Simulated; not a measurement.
# CH₉BOSi₂: a spread of methods and bases, part 2 of 2

Gaussian basis; the settings change from run to run.

## Step 8: r2SCAN0/6-31G

Options: charge -1, multiplicity 2, D3(BJ) dispersion.

in.yaml reads:

```yaml
crystal:
  periodic: [false, false, false]
  atoms:
    - {symbol: C, position_ang: [-0.738374, -0.673494, 1.652335]}
    - {symbol: Si, position_ang: [-0.204759, -0.621285, -0.151603]}
    - {symbol: Si, position_ang: [2.107384, -0.251652, -0.309255]}
    - {symbol: B, position_ang: [-1.108867, 0.828037, -1.232066]}
    - {symbol: O, position_ang: [-1.767473, 1.810905, -0.574461]}
    - {symbol: H, position_ang: [-0.191750, -1.437594, 2.208573]}
    - {symbol: H, position_ang: [-0.558306, 0.292859, 2.128418]}
    - {symbol: H, position_ang: [-1.806079, -0.891004, 1.729623]}
    - {symbol: H, position_ang: [-0.451631, -1.944296, -0.803496]}
    - {symbol: H, position_ang: [2.469943, 1.066945, 0.283845]}
    - {symbol: H, position_ang: [2.875209, -1.301544, 0.417988]}
    - {symbol: H, position_ang: [2.555423, -0.251119, -1.729632]}
    - {symbol: H, position_ang: [-1.049807, 0.865309, -2.436333]}
    - {symbol: H, position_ang: [-2.144014, 2.478933, -1.155035]}
basis:
  gaussian: {orbitals: 6-31G}
total_charge: -1
magnetization: {spin_polarized: true, initial_magnetization: 1}
hamiltonian: {xc: {name: r2SCAN0}, dispersion: d3bj}
output: {forces: true}
```

Run with:

```bash
> dft run in.yaml --threads 4 --pin off --events-out ev --progress --plain --max-ram 10444MiB
```

Standard output (excerpt; [...] marks lines left out):

```text
Warning: the engine holds no damping parameters fitted to this dispersion correction and functional, so the run takes those fitted to r2scan0 beside the three-body term, which d3bj leaves out (hamiltonian.dispersion, under Limitations)
Functional definition: r2SCAN0
  name "r2SCAN0"
  cite "Bursch, Neugebauer, Ehlert & Grimme, J. Chem. Phys. 156, 134105 (2022) doi:10.1063/5.0086040"
  cite "Furness, Kaplan, Ning, Perdew & Sun, J. Phys. Chem. Lett. 11, 8208 (2020) doi:10.1021/acs.jpclett.0c02405"
  cite "Furness, Kaplan, Ning, Perdew & Sun, J. Phys. Chem. Lett. 11, 9248 (2020) doi:10.1021/acs.jpclett.0c03077"
  parent r2scan
[...]
896 factors; integrals over basis functions are off by at most 2.2e-4 eV
[...]
mean field -19654.22951624 eV, -722.2796126067 hartree, gradient 5.5e-5 eV, S^2 0.755690; 0 other end points of the search recorded, 0 dependent functions left out
[...]
reference -19654.22952733 eV, -722.2796130142 hartree; 29, 28 occupied and 42, 43 virtual orbitals, 896 factors
[...]
Atom 3 at    -1.108867     0.828037    -1.232066 Å, force     1.795668    -3.392195    -1.247045 eV/Å
Atom 4 at    -1.767473     1.810905    -0.574461 Å, force    -1.905933     3.097173     1.931672 eV/Å
Atom 5 at    -0.191750    -1.437594     2.208573 Å, force     0.016918    -0.023825     0.156529 eV/Å
Atom 6 at    -0.558306     0.292859     2.128418 Å, force    -0.001411     0.010046    -0.087303 eV/Å
Atom 7 at    -1.806079    -0.891004     1.729623 Å, force     0.028686     0.045725    -0.108871 eV/Å
Atom 8 at    -0.451631    -1.944296    -0.803496 Å, force     0.266450    -0.706538     0.035607 eV/Å
Atom 9 at     2.469943     1.066945     0.283845 Å, force     0.202695     0.237349     0.133648 eV/Å
Atom 10 at     2.875209    -1.301544     0.417988 Å, force     0.958539    -0.316150     0.194728 eV/Å
Atom 11 at     2.555423    -0.251119    -1.729632 Å, force     0.173739    -0.052294    -0.238827 eV/Å
Atom 12 at    -1.049807     0.865309    -2.436333 Å, force     0.127782    -0.134895    -0.259569 eV/Å
Atom 13 at    -2.144014     2.478933    -1.155035 Å, force    -0.064101     0.168694     0.061499 eV/Å
Dipole moment:     0.046618    -0.000554     0.428488 e Å
```

It took 1.9 s on 4 threads of Intel Xeon 6975P-C, shared host.

Largest force 4.118 eV/Å, ⟨S²⟩ 0.756.

## Step 9: SVWN5/6-31G*

This run has charge -1, multiplicity 2, coordinates scaled by 0.92.

in.yaml reads:

```yaml
crystal:
  periodic: [false, false, false]
  atoms:
    - {symbol: C, position_ang: [-0.679304, -0.619614, 1.520148]}
    - {symbol: Si, position_ang: [-0.188378, -0.571582, -0.139474]}
    - {symbol: Si, position_ang: [1.938793, -0.231520, -0.284515]}
    - {symbol: B, position_ang: [-1.020157, 0.761794, -1.133501]}
    - {symbol: O, position_ang: [-1.626075, 1.666033, -0.528504]}
    - {symbol: H, position_ang: [-0.176410, -1.322586, 2.031887]}
    - {symbol: H, position_ang: [-0.513642, 0.269430, 1.958144]}
    - {symbol: H, position_ang: [-1.661592, -0.819723, 1.591253]}
    - {symbol: H, position_ang: [-0.415500, -1.788752, -0.739216]}
    - {symbol: H, position_ang: [2.272347, 0.981589, 0.261137]}
    - {symbol: H, position_ang: [2.645192, -1.197421, 0.384549]}
    - {symbol: H, position_ang: [2.350989, -0.231029, -1.591261]}
    - {symbol: H, position_ang: [-0.965823, 0.796084, -2.241427]}
    - {symbol: H, position_ang: [-1.972493, 2.280618, -1.062632]}
basis:
  gaussian: {orbitals: "6-31G*"}
total_charge: -1
magnetization: {spin_polarized: true, initial_magnetization: 1}
hamiltonian: {xc: {name: SVWN5}}
```

Launched as before.

Standard output:

```text
Functional definition: SVWN5
  name "SVWN5"
  cite "Dirac, Proc. Camb. Phil. Soc. 26, 376 (1930) doi:10.1017/S0305004100016108"
  cite "Slater, Phys. Rev. 81, 385 (1951) doi:10.1103/PhysRev.81.385"
  cite "Vosko, Wilk & Nusair, Can. J. Phys. 58, 1200 (1980) doi:10.1139/p80-159"
  exchange = slater_x
  correlation = vwn5_c
1259 factors; their error is unknown
mean field evaluation 1: about -19552.4496 eV, gradient 4.2e1 eV
mean field evaluation 2: about -19539.3545 eV, gradient 6.4e1 eV
mean field evaluation 4: about -19560.8629 eV, gradient 4.2e0 eV
mean field evaluation 8: about -19560.9493 eV, gradient 1.6e-1 eV
mean field evaluation 16: about -19560.8524 eV, gradient 1.8e-4 eV
mean field -19560.85237522 eV, -718.8480659673 hartree, gradient 3.4e-5 eV, S^2 0.750797; 2 other end points of the search recorded, 0 dependent functions left out
reference -19560.85241606 eV, -718.8480674684 hartree; 29, 28 occupied and 72, 73 virtual orbitals, 1259 factors
Total energy: -19560.85241606 eV, -718.8480674684 hartree
```

Run time: 0.65 s. Hardware: 4 threads of Intel Xeon 6975P-C, shared host.

⟨S²⟩ 0.751.

## Step 10: PBE/def2-TZVPD

This run has charge +1, multiplicity 2, atoms shaken by 0.08 Å, D3(BJ) dispersion.

in.yaml reads:

```yaml
crystal:
  periodic: [false, false, false]
  atoms:
    - {symbol: C, position_ang: [-0.690900, -0.627671, 1.778000]}
    - {symbol: Si, position_ang: [-0.172939, -0.539056, -0.198983]}
    - {symbol: Si, position_ang: [2.170432, -0.136454, -0.308387]}
    - {symbol: B, position_ang: [-1.080264, 0.846749, -1.188939]}
    - {symbol: O, position_ang: [-1.773205, 1.781506, -0.505335]}
    - {symbol: H, position_ang: [0.015653, -1.495632, 2.175894]}
    - {symbol: H, position_ang: [-0.613984, 0.297610, 2.041904]}
    - {symbol: H, position_ang: [-1.726160, -1.050228, 1.710124]}
    - {symbol: H, position_ang: [-0.589955, -1.963521, -0.863041]}
    - {symbol: H, position_ang: [2.212016, 1.054382, 0.285932]}
    - {symbol: H, position_ang: [2.703954, -1.385714, 0.317135]}
    - {symbol: H, position_ang: [2.479436, -0.280804, -1.717057]}
    - {symbol: H, position_ang: [-1.205150, 0.815226, -2.454972]}
    - {symbol: H, position_ang: [-2.157637, 2.363474, -1.036990]}
basis:
  gaussian: {orbitals: def2-TZVPD}
total_charge: 1
magnetization: {spin_polarized: true, initial_magnetization: 1}
hamiltonian: {xc: {name: PBE}, dispersion: d3bj}
```

Same command.

Standard output:

```text
Functional definition: PBE
  name "PBE"
  cite "Perdew, Burke & Ernzerhof, Phys. Rev. Lett. 77, 3865 (1996) doi:10.1103/PhysRevLett.77.3865"
  parent pbe
  parameter kappa = 0.804
  parameter beta = 0.06672455060314922
  exchange = pbe_x(kappa = kappa, mu = beta*pi^2/3)
  correlation = pbe_c(beta = beta)
1532 factors; their error is unknown
mean field evaluation 1: about -19617.7280 eV, gradient 7.6e1 eV
mean field evaluation 2: about -19432.9442 eV, gradient 1.6e2 eV
mean field evaluation 4: about -19638.2298 eV, gradient 2.4e1 eV
mean field evaluation 8: about -19641.1668 eV, gradient 5.0e0 eV
mean field evaluation 16: about -19641.4143 eV, gradient 1.5e-2 eV
mean field evaluation 32: about -19641.4143 eV, gradient 2.2e-4 eV
mean field -19641.41425799 eV, -721.8086605523 hartree, gradient 6.0e-6 eV, S^2 0.754350; 4 other end points of the search recorded, 0 dependent functions left out
reference -19641.41432019 eV, -721.8086628382 hartree; 28, 27 occupied and 253, 254 virtual orbitals, 1532 factors
Total energy: -19641.72756769 eV, -721.8201744714 hartree
```

It took 7 s on 4 threads of Intel Xeon 6975P-C, shared host.

⟨S²⟩ 0.754.

## Step 11: All runs side by side

```tsv
level	charge	multiplicity	geometry	functions	energy (eV)	time
B2GP-PLYP/aug-cc-pVTZ	0	1	shaken	445	-19650.627	33 s
SPW92/aug-cc-pVTZ	0	3	relaxed, point charge	445	-19564.526	37 s
revPBE/def2-mTZVP	1	2	shaken, point charge	133	-19634.032	0.8 s
r2SCAN/ANO-RCC-VTZP	1	2	shaken	284	-19685.518	20 s
CAM-B3LYP/def2-SVPD	0	1	relaxed	183	-19654.387	1.9 s
SPW92/6-31G*	0	1	shaken	101	-19555.922	0.35 s
r2SCAN0/6-31G	-1	2	relaxed	71	-19654.340	1.9 s
SVWN5/6-31G*	-1	2	scaled	101	-19560.852	0.65 s
PBE/def2-TZVPD	1	2	shaken	281	-19641.728	7 s
```

## Step 12: Results

The summary covers parts 1 to 2.

| quantity | value |
| --- | --- |
| runs | 9 |
| quickest | SPW92/6-31G*, 0.35 s |
| slowest | SPW92/aug-cc-pVTZ, 37 s |

What this shows: The runs differ in state or geometry as well as level, so their energies can't be set against each other. SPW92/aug-cc-pVTZ took 104 times as long as SPW92/6-31G*. The jobs differ in tasks and options as well as level. At the PBE0-D4/def2-TZVP geometry and in the same state, the sound runs without point charges leave forces up to 0.23 eV/Å (CAM-B3LYP/def2-SVPD), against 26.9 eV/Å where the atoms were moved.
